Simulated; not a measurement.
**BrH₆HfN₃: single points with varied inputs**

How do the results and run time of BrH₆HfN₃ respond when the settings are drawn wide?

The runs use an electronic-structure code, Gaussian basis; the settings change from run to run.

### Step 1. The molecule

The geometry comes from an earlier relaxation with PBE0-D4 in a triple-zeta def2 set; it is a stationary point, not always the lowest conformer. Hf takes a core potential in def2 sets; no spin-orbit term is included.

SMILES `[NH2][Hf]([NH2])([NH2])[Br]`, 11 atoms, charge 0, spin multiplicity 1.

Atoms are counted from 1 here; the program's logs count them from 0.

Bond lengths: N1–Hf2 2.025 Å, N1–H6 1.011 Å, N1–H7 1.010 Å, Hf2–N3 2.025 Å, Hf2–N4 2.025 Å, Hf2–Br5 2.549 Å, N3–H8 1.011 Å, N3–H9 1.010 Å, N4–H10 1.011 Å, N4–H11 1.010 Å. Angles: Hf2–N1–H6 124.7°, Hf2–N1–H7 126.2°, H6–N1–H7 108.9°, N1–Hf2–N3 106.8°, N1–Hf2–N4 106.8°, N1–Hf2–Br5 112.1°, N3–Hf2–N4 106.8°, N3–Hf2–Br5 112.0°, N4–Hf2–Br5 112.0°, Hf2–N3–H8 124.7°, Hf2–N3–H9 126.2°, H8–N3–H9 108.9°, Hf2–N4–H10 124.7°, Hf2–N4–H11 126.2°, H10–N4–H11 108.9°.

### Step 2. r2SCAN0/def2-TZVP

This run has finite nuclei, D3(BJ) dispersion, relativity set to scalar.

in.yaml

```yaml
crystal:
  periodic: [false, false, false]
  atoms:
    - {symbol: N, position_ang: [-1.512686, 1.085147, 0.357104]}
    - {symbol: Hf, position_ang: [-0.036704, -0.010757, -0.491000]}
    - {symbol: N, position_ang: [1.716264, 0.795159, 0.122443]}
    - {symbol: N, position_ang: [-0.144273, -1.863022, 0.319092]}
    - {symbol: Br, position_ang: [-0.225309, -0.066137, -3.032824]}
    - {symbol: H, position_ang: [-1.801221, 2.002861, 0.044812]}
    - {symbol: H, position_ang: [-2.125087, 0.785279, 1.101646]}
    - {symbol: H, position_ang: [2.623721, 0.556478, -0.255084]}
    - {symbol: H, position_ang: [1.826508, 1.543553, 0.791051]}
    - {symbol: H, position_ang: [-0.832475, -2.561391, 0.070807]}
    - {symbol: H, position_ang: [0.511261, -2.267181, 0.971952]}
basis:
  gaussian: {orbitals: def2-TZVP, nuclear_model: gaussian}
hamiltonian: {xc: {name: r2SCAN0}, dispersion: d3bj, pseudopotentials: {relativity: scalar}}
```

Started as:

```sh
$ dft run in.yaml --threads 4 --pin off --events-out ev --progress --plain --max-ram 11315MiB
```

Output:

```text
Warning: the engine holds no damping parameters fitted to this dispersion correction and functional, so the run takes those fitted to r2scan0 beside the three-body term, which d3bj leaves out (hamiltonian.dispersion, under Limitations)
Functional definition: r2SCAN0
  name "r2SCAN0"
  cite "Bursch, Neugebauer, Ehlert & Grimme, J. Chem. Phys. 156, 134105 (2022) doi:10.1063/5.0086040"
  cite "Furness, Kaplan, Ning, Perdew & Sun, J. Phys. Chem. Lett. 11, 8208 (2020) doi:10.1021/acs.jpclett.0c02405"
  cite "Furness, Kaplan, Ning, Perdew & Sun, J. Phys. Chem. Lett. 11, 9248 (2020) doi:10.1021/acs.jpclett.0c03077"
  parent r2scan
  parameter a = 0.25
  parameter k0 = 0.174
  parameter k1 = 0.065
  parameter a1 = 4.9479
  exchange = (1 - a)*r2scan_x(k0 = k0, k1 = k1, a1 = a1) + a*exact_x
  correlation = r2scan_c
1535 factors; their error is unknown
mean field evaluation 1: about -76580.3484 eV, gradient 1.0e2 eV
mean field evaluation 2: about -76538.3299 eV, gradient 1.7e2 eV
mean field evaluation 4: about -76599.0887 eV, gradient 8.5e0 eV
mean field evaluation 8: about -76599.7505 eV, gradient 5.4e-1 eV
mean field evaluation 16: about -76599.7508 eV, gradient 4.2e-5 eV
mean field -76599.75081802 eV, -2814.9889213863 hartree, gradient 4.2e-5 eV, S^2 0.000000; 0 other end points of the search recorded, 0 dependent functions left out
reference -76599.75082782 eV, -2814.9889217463 hartree; 37, 37 occupied and 180, 180 virtual orbitals, 1535 factors
Total energy: -76599.83984842 eV, -2814.9921931932 hartree
Relativity: scalar
```

It took 4 s on 4 threads of Intel Xeon Platinum 8375C at 2.90GHz, shared host; peak memory 0.6 GiB.

### Step 3. PBE/def2-TZVP

Options: charge +1, multiplicity 2, restricted open-shell orbitals, coordinates scaled by 0.96, density fitting with def2-universal-jkfit, a grid of angular degree 47, D4 dispersion.

in.yaml

```yaml
crystal:
  periodic: [false, false, false]
  atoms:
    - {symbol: N, position_ang: [-1.452178, 1.041741, 0.342820]}
    - {symbol: Hf, position_ang: [-0.035236, -0.010327, -0.471360]}
    - {symbol: N, position_ang: [1.647614, 0.763353, 0.117545]}
    - {symbol: N, position_ang: [-0.138502, -1.788501, 0.306328]}
    - {symbol: Br, position_ang: [-0.216297, -0.063492, -2.911511]}
    - {symbol: H, position_ang: [-1.729172, 1.922747, 0.043020]}
    - {symbol: H, position_ang: [-2.040084, 0.753868, 1.057581]}
    - {symbol: H, position_ang: [2.518772, 0.534219, -0.244881]}
    - {symbol: H, position_ang: [1.753447, 1.481811, 0.759409]}
    - {symbol: H, position_ang: [-0.799176, -2.458936, 0.067974]}
    - {symbol: H, position_ang: [0.490811, -2.176494, 0.933074]}
basis:
  gaussian: {orbitals: def2-TZVP, fitting: {mean_field: def2-universal-jkfit}, final_grid: {core_spheres: 20, valence_spheres: 16, degree: 47}}
total_charge: 1
magnetization: {spin_polarized: false, initial_magnetization: 1}
hamiltonian: {xc: {name: PBE}, dispersion: d4}
output: {forces: true}
```

Same command.

Output:

```text
Functional definition: PBE
  name "PBE"
  cite "Perdew, Burke & Ernzerhof, Phys. Rev. Lett. 77, 3865 (1996) doi:10.1103/PhysRevLett.77.3865"
  parent pbe
  parameter kappa = 0.804
  parameter beta = 0.06672455060314922
  exchange = pbe_x(kappa = kappa, mu = beta*pi^2/3)
  correlation = pbe_c(beta = beta)
832 factors; integrals over basis functions are off by at most 4.0e-1 eV
mean field evaluation 1: about -75853.8351 eV, gradient 1.6e2 eV
mean field evaluation 2: about -75853.8399 eV, gradient 1.6e2 eV
mean field evaluation 4: about -75888.1769 eV, gradient 6.9e1 eV
mean field evaluation 8: about -75900.8583 eV, gradient 2.8e1 eV
mean field evaluation 16: about -75902.8593 eV, gradient 1.4e1 eV
mean field evaluation 32: about -75903.6032 eV, gradient 5.8e-5 eV
mean field evaluation 64: about -75902.5794 eV, gradient 1.2e1 eV
mean field evaluation 96: about -75903.6033 eV, gradient 2.2e-6 eV
mean field evaluation 128: about -75903.5849 eV, gradient 1.0e-3 eV
mean field evaluation 160: about -75878.0635 eV, gradient 2.7e1 eV
mean field evaluation 192: about -75903.6009 eV, gradient 1.7e-1 eV
mean field -75903.60325974 eV, -2789.4059704852 hartree, gradient 2.2e-6 eV, S^2 0.750000; 16 other end points of the search recorded, 0 dependent functions left out
the calculation of the forces begins
reference -75903.60330093 eV, -2789.4059719989 hartree; 37, 36 occupied and 180, 181 virtual orbitals, 832 factors
Total energy: -75903.83980542 eV, -2789.4146633788 hartree
Atom 0 at    -1.452178     1.041741     0.342820 Å, force     0.014747    -0.010804    -0.112511 eV/Å
Atom 1 at    -0.035236    -0.010327    -0.471360 Å, force    -0.198741    -0.274338    -2.426738 eV/Å
Atom 2 at     1.647614     0.763353     0.117545 Å, force    -0.032162     0.034296    -0.147197 eV/Å
Atom 3 at    -0.138502    -1.788501     0.306328 Å, force    -0.031593     0.155599    -0.059431 eV/Å
Atom 4 at    -0.216297    -0.063492    -2.911511 Å, force    -0.057522     0.036132    -0.854289 eV/Å
Atom 5 at    -1.729172     1.922747     0.043020 Å, force    -0.830139     2.414244    -0.849477 eV/Å
Atom 6 at    -2.040084     0.753868     1.057581 Å, force    -1.515022    -0.653446     2.204858 eV/Å
Atom 7 at     2.518772     0.534219    -0.244881 Å, force     2.417077    -0.572421    -1.023690 eV/Å
Atom 8 at     1.753447     1.481811     0.759409 Å, force     0.385391     1.834600     2.016995 eV/Å
Atom 9 at    -0.799176    -2.458936     0.067974 Å, force    -1.728421    -1.910746    -0.718051 eV/Å
Atom 10 at     0.490811    -2.176494     0.933074 Å, force     1.576385    -1.053117     1.969531 eV/Å
Dipole moment:     0.085389     0.056499     1.162804 e Å
```

Wall time 52 s (4 threads of Intel Xeon Platinum 8375C at 2.90GHz, shared host); peak memory 0.62 GiB.

Largest force 2.754 eV/Å.

### Step 4. B3LYP/def2-SVP

Set apart from the defaults: multiplicity 3, restricted open-shell orbitals, a grid of angular degree 11, D3(BJ) dispersion.

in.yaml

```yaml
crystal:
  periodic: [false, false, false]
  atoms:
    - {symbol: N, position_ang: [-1.512686, 1.085147, 0.357104]}
    - {symbol: Hf, position_ang: [-0.036704, -0.010757, -0.491000]}
    - {symbol: N, position_ang: [1.716264, 0.795159, 0.122443]}
    - {symbol: N, position_ang: [-0.144273, -1.863022, 0.319092]}
    - {symbol: Br, position_ang: [-0.225309, -0.066137, -3.032824]}
    - {symbol: H, position_ang: [-1.801221, 2.002861, 0.044812]}
    - {symbol: H, position_ang: [-2.125087, 0.785279, 1.101646]}
    - {symbol: H, position_ang: [2.623721, 0.556478, -0.255084]}
    - {symbol: H, position_ang: [1.826508, 1.543553, 0.791051]}
    - {symbol: H, position_ang: [-0.832475, -2.561391, 0.070807]}
    - {symbol: H, position_ang: [0.511261, -2.267181, 0.971952]}
basis:
  gaussian: {orbitals: def2-SVP, final_grid: {core_spheres: 5, valence_spheres: 4, degree: 11}}
magnetization: {spin_polarized: false, initial_magnetization: 2}
hamiltonian: {xc: {name: B3LYP}, dispersion: d3bj}
```

Same command.

Output:

```text
Functional definition: B3LYP
  name "B3LYP"
  cite "Stephens, Devlin, Chabalowski & Frisch, J. Phys. Chem. 98, 11623 (1994) doi:10.1021/j100096a001"
  cite "Becke, Phys. Rev. A 38, 3098 (1988) doi:10.1103/PhysRevA.38.3098"
  cite "Lee, Yang & Parr, Phys. Rev. B 37, 785 (1988) doi:10.1103/PhysRevB.37.785"
  cite "Vosko, Wilk & Nusair, Can. J. Phys. 58, 1200 (1980) doi:10.1139/p80-159"
  parameter a0 = 0.2
  parameter ax = 0.72
  parameter ac = 0.81
  exchange = (1 - a0 - ax)*slater_x + ax*b88_x + a0*exact_x
  correlation = (1 - ac)*vwn_rpa_c + ac*lyp_c
1368 factors; integrals over basis functions are off by at most 1.0e-3 eV
mean field evaluation 1: about -75884.3614 eV, gradient 1.1e2 eV
mean field evaluation 2: about -75884.4904 eV, gradient 1.1e2 eV
mean field evaluation 4: about -75903.9799 eV, gradient 3.4e1 eV
mean field evaluation 8: about -75908.7082 eV, gradient 1.8e1 eV
mean field evaluation 16: about -75909.9823 eV, gradient 4.6e0 eV
mean field evaluation 32: about -75910.0681 eV, gradient 1.3e-5 eV
mean field evaluation 64: about -75707.3872 eV, gradient 6.8e2 eV
mean field evaluation 96: about -75910.0678 eV, gradient 3.1e-2 eV
mean field evaluation 128: about -75909.9814 eV, gradient 1.2e0 eV
mean field evaluation 160: about -75910.0721 eV, gradient 7.3e-2 eV
mean field evaluation 192: about -75879.3125 eV, gradient 5.3e1 eV
mean field evaluation 224: about -75909.5319 eV, gradient 8.3e0 eV
mean field evaluation 256: about -75910.0723 eV, gradient 5.0e-2 eV
mean field evaluation 288: about -75910.1025 eV, gradient 4.9e-2 eV
mean field evaluation 320: about -75909.9583 eV, gradient 8.0e-1 eV
mean field evaluation 352: about -75910.0616 eV, gradient 2.9e0 eV
mean field evaluation 384: about -75910.1028 eV, gradient 2.0e-2 eV
mean field evaluation 416: about -75910.0400 eV, gradient 9.8e-1 eV
mean field -75910.10557389 eV, -2789.6449261228 hartree, gradient 3.8e-6 eV, S^2 2.000000; 30 other end points of the search recorded, 0 dependent functions left out
reference -75910.10591638 eV, -2789.6449387090 hartree; 38, 36 occupied and 98, 100 virtual orbitals, 1368 factors
Total energy: -75910.55005640 eV, -2789.6612605539 hartree
```

It took 66 s on 4 threads of Intel Xeon Platinum 8375C at 2.90GHz, shared host; peak memory 0.65 GiB.

### Step 5. PBEsol/def2-mTZVP

Options: unrestricted orbitals, a grid of angular degree 23, D3(BJ) with three-body dispersion, high accuracy.

Changes to in.yaml since step 4:

```diff
@@ -15,4 +15,6 @@
 basis:
-  gaussian: {orbitals: def2-SVP, final_grid: {core_spheres: 5, valence_spheres: 4, degree: 11}}
-magnetization: {spin_polarized: false, initial_magnetization: 2}
-hamiltonian: {xc: {name: B3LYP}, dispersion: d3bj}
+  gaussian: {orbitals: def2-mTZVP, final_grid: {core_spheres: 8, valence_spheres: 7, degree: 23}}
+magnetization: {spin_polarized: true, initial_magnetization: 0}
+hamiltonian: {xc: {name: PBEsol}, dispersion: d3bjatm}
+accuracy: high
+output: {forces: true}
```

The command is unchanged.

Output:

```text
Functional definition: PBEsol
  name "PBEsol"
  cite "Perdew et al., Phys. Rev. Lett. 100, 136406 (2008) doi:10.1103/PhysRevLett.100.136406"
  cite "Perdew, Burke & Ernzerhof, Phys. Rev. Lett. 77, 3865 (1996) doi:10.1103/PhysRevLett.77.3865"
  parent pbesol
  exchange = pbesol_x
  correlation = pbesol_c
2862 factors; integrals over basis functions are off by at most 1.1e-7 eV
mean field evaluation 1: about -75816.4740 eV, gradient 9.0e1 eV
mean field evaluation 2: about -75636.0209 eV, gradient 1.9e2 eV
mean field evaluation 4: about -75844.0121 eV, gradient 2.2e1 eV
mean field evaluation 8: about -75846.7163 eV, gradient 6.1e-1 eV
mean field evaluation 16: about -75846.7193 eV, gradient 1.1e-4 eV
mean field -75846.71929320 eV, -2787.3155232723 hartree, gradient 2.6e-8 eV, S^2 0.000000; 0 other end points of the search recorded, 0 dependent functions left out
the calculation of the forces begins
reference -75846.71929657 eV, -2787.3155233961 hartree; 37, 37 occupied and 110, 110 virtual orbitals, 2862 factors
Total energy: -75846.83713094 eV, -2787.3198537294 hartree
Atom 0 at    -1.512686     1.085147     0.357104 Å, force     0.470736    -0.312628    -0.171529 eV/Å
Atom 1 at    -0.036704    -0.010757    -0.491000 Å, force    -0.012736    -0.000697    -0.151649 eV/Å
Atom 2 at     1.716264     0.795159     0.122443 Å, force    -0.508403    -0.262226    -0.095749 eV/Å
Atom 3 at    -0.144273    -1.863022     0.319092 Å, force     0.012810     0.557240    -0.150539 eV/Å
Atom 4 at    -0.225309    -0.066137    -3.032824 Å, force    -0.004344    -0.000301    -0.026709 eV/Å
Atom 5 at    -1.801221     2.002861     0.044812 Å, force    -0.150593     0.538395    -0.207819 eV/Å
Atom 6 at    -2.125087     0.785279     1.101646 Å, force    -0.350386    -0.198684     0.438372 eV/Å
Atom 7 at     2.623721     0.556478    -0.255084 Å, force     0.523018    -0.155872    -0.243415 eV/Å
Atom 8 at     1.826508     1.543553     0.791051 Å, force     0.035489     0.442459     0.396219 eV/Å
Atom 9 at    -0.832475    -2.561391     0.070807 Å, force    -0.416744    -0.391903    -0.168657 eV/Å
Atom 10 at     0.511261    -2.267181     0.971952 Å, force     0.401155    -0.215784     0.381475 eV/Å
Dipole moment:     0.050206     0.014855     0.677060 e Å
```

Wall time 4.6 s (4 threads of Intel Xeon Platinum 8375C at 2.90GHz, shared host); peak memory 0.51 GiB.

Largest force 0.598 eV/Å, dipole 3.26 D, ⟨S²⟩ 0.000.

### Step 6. wB97M-V/ANO-RCC-VTZP

This run has charge +1, multiplicity 2, a grid of angular degree 23, a point charge of -1.00 e beside it, the search for lower states set to off.

Changes to in.yaml since step 5:

```diff
@@ -15,6 +15,7 @@
 basis:
-  gaussian: {orbitals: def2-mTZVP, final_grid: {core_spheres: 8, valence_spheres: 7, degree: 23}}
-magnetization: {spin_polarized: true, initial_magnetization: 0}
-hamiltonian: {xc: {name: PBEsol}, dispersion: d3bjatm}
-accuracy: high
+  gaussian: {orbitals: ANO-RCC-VTZP, final_grid: {core_spheres: 8, valence_spheres: 7, degree: 23}, point_charges: [{charge: -1.00, position_ang: [6.810, 0.359, 0.188]}]}
+total_charge: 1
+magnetization: {spin_polarized: true, initial_magnetization: 1}
+hamiltonian: {xc: {name: wB97M-V}}
+scf: {lower_state_search: off}
 output: {forces: true}
```

Launched as before.

Output:

```text
Functional definition: wB97M-V
  name "wB97M-V"
  cite "Mardirossian & Head-Gordon, J. Chem. Phys. 144, 214110 (2016) doi:10.1063/1.4952647"
  cite "Becke, J. Chem. Phys. 107, 8554 (1997) doi:10.1063/1.475007"
  cite "Vydrov & Van Voorhis, J. Chem. Phys. 133, 244103 (2010) doi:10.1063/1.3521275"
  # Of w^i u^j: cxij and so on, Table III.
  parameter omega = 0.3/bohr
  parameter cx = 0.15
  parameter cx01 = 1.007
  parameter cx10 = 0.259
  parameter css00 = 0.443
  parameter css04 = -1.437
  parameter css10 = -4.535
  parameter css20 = -3.390
  parameter css43 = 4.278
  parameter cos00 = 1.000
  parameter cos10 = 1.358
  parameter cos20 = 2.924
  parameter cos21 = -8.812
  parameter cos60 = -1.390
  parameter cos61 = 9.142
  parameter b = 6.0
  parameter c = 0.01
  gx(w, u) = 1 - cx + cx01*u + cx10*w
  gss(w, u) = css00 + css04*u^4 + css10*w + css20*w^2 + css43*w^4*u^3
  gos(w, u) = cos00 + cos10*w + (cos20 + cos21*u)*w^2 + (cos60 + cos61*u)*w^6
  exchange = spin_sum(e_x_unif_sr(omega)*gx(b97_w, b97_u_x)) + cx*exact_x_sr(omega) + exact_x_lr(omega)
  correlation = spin_sum(e_c_pw_mod_same_spin*gss(b97_w, b97_u_same))
      + integral(e_c_pw_mod_opposite_spin*gos(b97_w_opposite, b97_u_opposite)) + vv10(b, c)
these checks for a lower state are left out or cut short: stability, starts, cluster_reference, orbital_swaps, neighbouring_geometries, increment
2656 factors; their error is unknown
464 factors; integrals over basis functions are off by at most 1.7e-5 eV
mean field evaluation 1: about -485783.9698 eV, gradient 8.7e1 eV
mean field evaluation 2: about -485745.8323 eV, gradient 1.4e2 eV
mean field evaluation 4: about -485809.6845 eV, gradient 1.1e1 eV
mean field evaluation 8: about -485810.1582 eV, gradient 2.1e0 eV
mean field evaluation 16: about -485810.7364 eV, gradient 3.2e-1 eV
mean field evaluation 32: about -485811.3270 eV, gradient 1.7e-3 eV
mean field -485811.32703623 eV, -17853.2369738369 hartree, gradient 7.1e-6 eV, S^2 0.754843; 0 other end points of the search recorded, 0 dependent functions left out
the calculation of the forces begins
reference -485811.32710694 eV, -17853.2369764356 hartree; 67, 66 occupied and 254, 255 virtual orbitals, 2656 factors
Total energy: -485811.32710694 eV, -17853.2369764356 hartree
Relativity: scalar
Atom 0 at    -1.512686     1.085147     0.357104 Å, force     1.030422    -0.459719    -0.410717 eV/Å
Atom 1 at    -0.036704    -0.010757    -0.491000 Å, force    -4.351356    -2.486682    -1.254764 eV/Å
Atom 2 at     1.716264     0.795159     0.122443 Å, force     2.368808     1.309977     0.612966 eV/Å
Atom 3 at    -0.144273    -1.863022     0.319092 Å, force     0.089229     1.343735    -0.558479 eV/Å
Atom 4 at    -0.225309    -0.066137    -3.032824 Å, force     0.198383     0.175735     1.163667 eV/Å
Atom 5 at    -1.801221     2.002861     0.044812 Å, force    -0.078666     0.022318    -0.059967 eV/Å
Atom 6 at    -2.125087     0.785279     1.101646 Å, force    -0.010997    -0.013303     0.056706 eV/Å
Atom 7 at     2.623721     0.556478    -0.255084 Å, force     0.925229    -0.155243    -0.105549 eV/Å
Atom 8 at     1.826508     1.543553     0.791051 Å, force     0.278784     0.381876     0.459288 eV/Å
Atom 9 at    -0.832475    -2.561391     0.070807 Å, force     0.024360    -0.066052    -0.047855 eV/Å
Atom 10 at     0.511261    -2.267181     0.971952 Å, force     0.046198    -0.082236     0.154551 eV/Å
Dipole moment:     1.239460     0.460820     1.352662 e Å
Checks for a lower state left out: stability, starts, cluster_reference, orbital_swaps, neighbouring_geometries, increment
```

Wall time 60 s (4 threads of Intel Xeon Platinum 8375C at 2.90GHz, shared host); peak memory 2.4 GiB.

Largest force 5.166 eV/Å, ⟨S²⟩ 0.755.

### Step 7. BHLYP/x2c-TZVPPall

Options: a grid of angular degree 23, D3(BJ) dispersion.

Changes to in.yaml since step 6:

```diff
@@ -15,7 +15,4 @@
 basis:
-  gaussian: {orbitals: ANO-RCC-VTZP, final_grid: {core_spheres: 8, valence_spheres: 7, degree: 23}, point_charges: [{charge: -1.00, position_ang: [6.810, 0.359, 0.188]}]}
-total_charge: 1
-magnetization: {spin_polarized: true, initial_magnetization: 1}
-hamiltonian: {xc: {name: wB97M-V}}
-scf: {lower_state_search: off}
+  gaussian: {orbitals: x2c-TZVPPall, final_grid: {core_spheres: 8, valence_spheres: 7, degree: 23}}
+hamiltonian: {xc: {name: BHLYP}, dispersion: d3bj}
 output: {forces: true}
```

Same command.

Output:

```text
Functional definition: BHLYP
  name "BHLYP"
  cite "Becke, J. Chem. Phys. 98, 1372 (1993) doi:10.1063/1.464304"
  cite "Becke, Phys. Rev. A 38, 3098 (1988) doi:10.1103/PhysRevA.38.3098"
  cite "Lee, Yang & Parr, Phys. Rev. B 37, 785 (1988) doi:10.1103/PhysRevB.37.785"
  parameter a = 0.5
  exchange = (1 - a)*b88_x + a*exact_x
  correlation = lyp_c
2361 factors; their error is unknown
mean field evaluation 1: about -485828.7813 eV, gradient 9.5e1 eV
mean field evaluation 2: about -485813.4702 eV, gradient 1.3e2 eV
mean field evaluation 4: about -485845.1644 eV, gradient 6.3e0 eV
mean field evaluation 8: about -485845.2151 eV, gradient 6.6e-2 eV
mean field evaluation 16: about -485846.6766 eV, gradient 3.9e-4 eV
mean field -485846.67663483 eV, -17854.5360476245 hartree, gradient 3.3e-5 eV, S^2 0.000000; 0 other end points of the search recorded, 0 dependent functions left out
the calculation of the forces begins
reference -485846.67687633 eV, -17854.5360564997 hartree; 67, 67 occupied and 255, 255 virtual orbitals, 2361 factors
Total energy: -485847.08051923 eV, -17854.5508901027 hartree
Relativity: scalar
Atom 0 at    -1.512686     1.085147     0.357104 Å, force    -0.107147     0.060122    -0.004207 eV/Å
Atom 1 at    -0.036704    -0.010757    -0.491000 Å, force     0.015799     0.006452     0.228884 eV/Å
Atom 2 at     1.716264     0.795159     0.122443 Å, force     0.110096     0.064482    -0.018515 eV/Å
Atom 3 at    -0.144273    -1.863022     0.319092 Å, force    -0.000916    -0.129928    -0.004727 eV/Å
Atom 4 at    -0.225309    -0.066137    -3.032824 Å, force     0.013181     0.004468     0.195594 eV/Å
Atom 5 at    -1.801221     2.002861     0.044812 Å, force     0.099087    -0.360305     0.138314 eV/Å
Atom 6 at    -2.125087     0.785279     1.101646 Å, force     0.238996     0.131448    -0.291515 eV/Å
Atom 7 at     2.623721     0.556478    -0.255084 Å, force    -0.346682     0.108936     0.162037 eV/Å
Atom 8 at     1.826508     1.543553     0.791051 Å, force    -0.033777    -0.299535    -0.262007 eV/Å
Atom 9 at    -0.832475    -2.561391     0.070807 Å, force     0.278939     0.261952     0.111538 eV/Å
Atom 10 at     0.511261    -2.267181     0.971952 Å, force    -0.267575     0.151908    -0.255398 eV/Å
Dipole moment:     0.045064     0.013361     0.608560 e Å
```

Run time: 11 s. Hardware: 4 threads of Intel Xeon Platinum 8375C at 2.90GHz, shared host; peak memory 1.9 GiB.

Largest force 0.400 eV/Å, dipole 2.93 D.

[end of part 1 of 2]
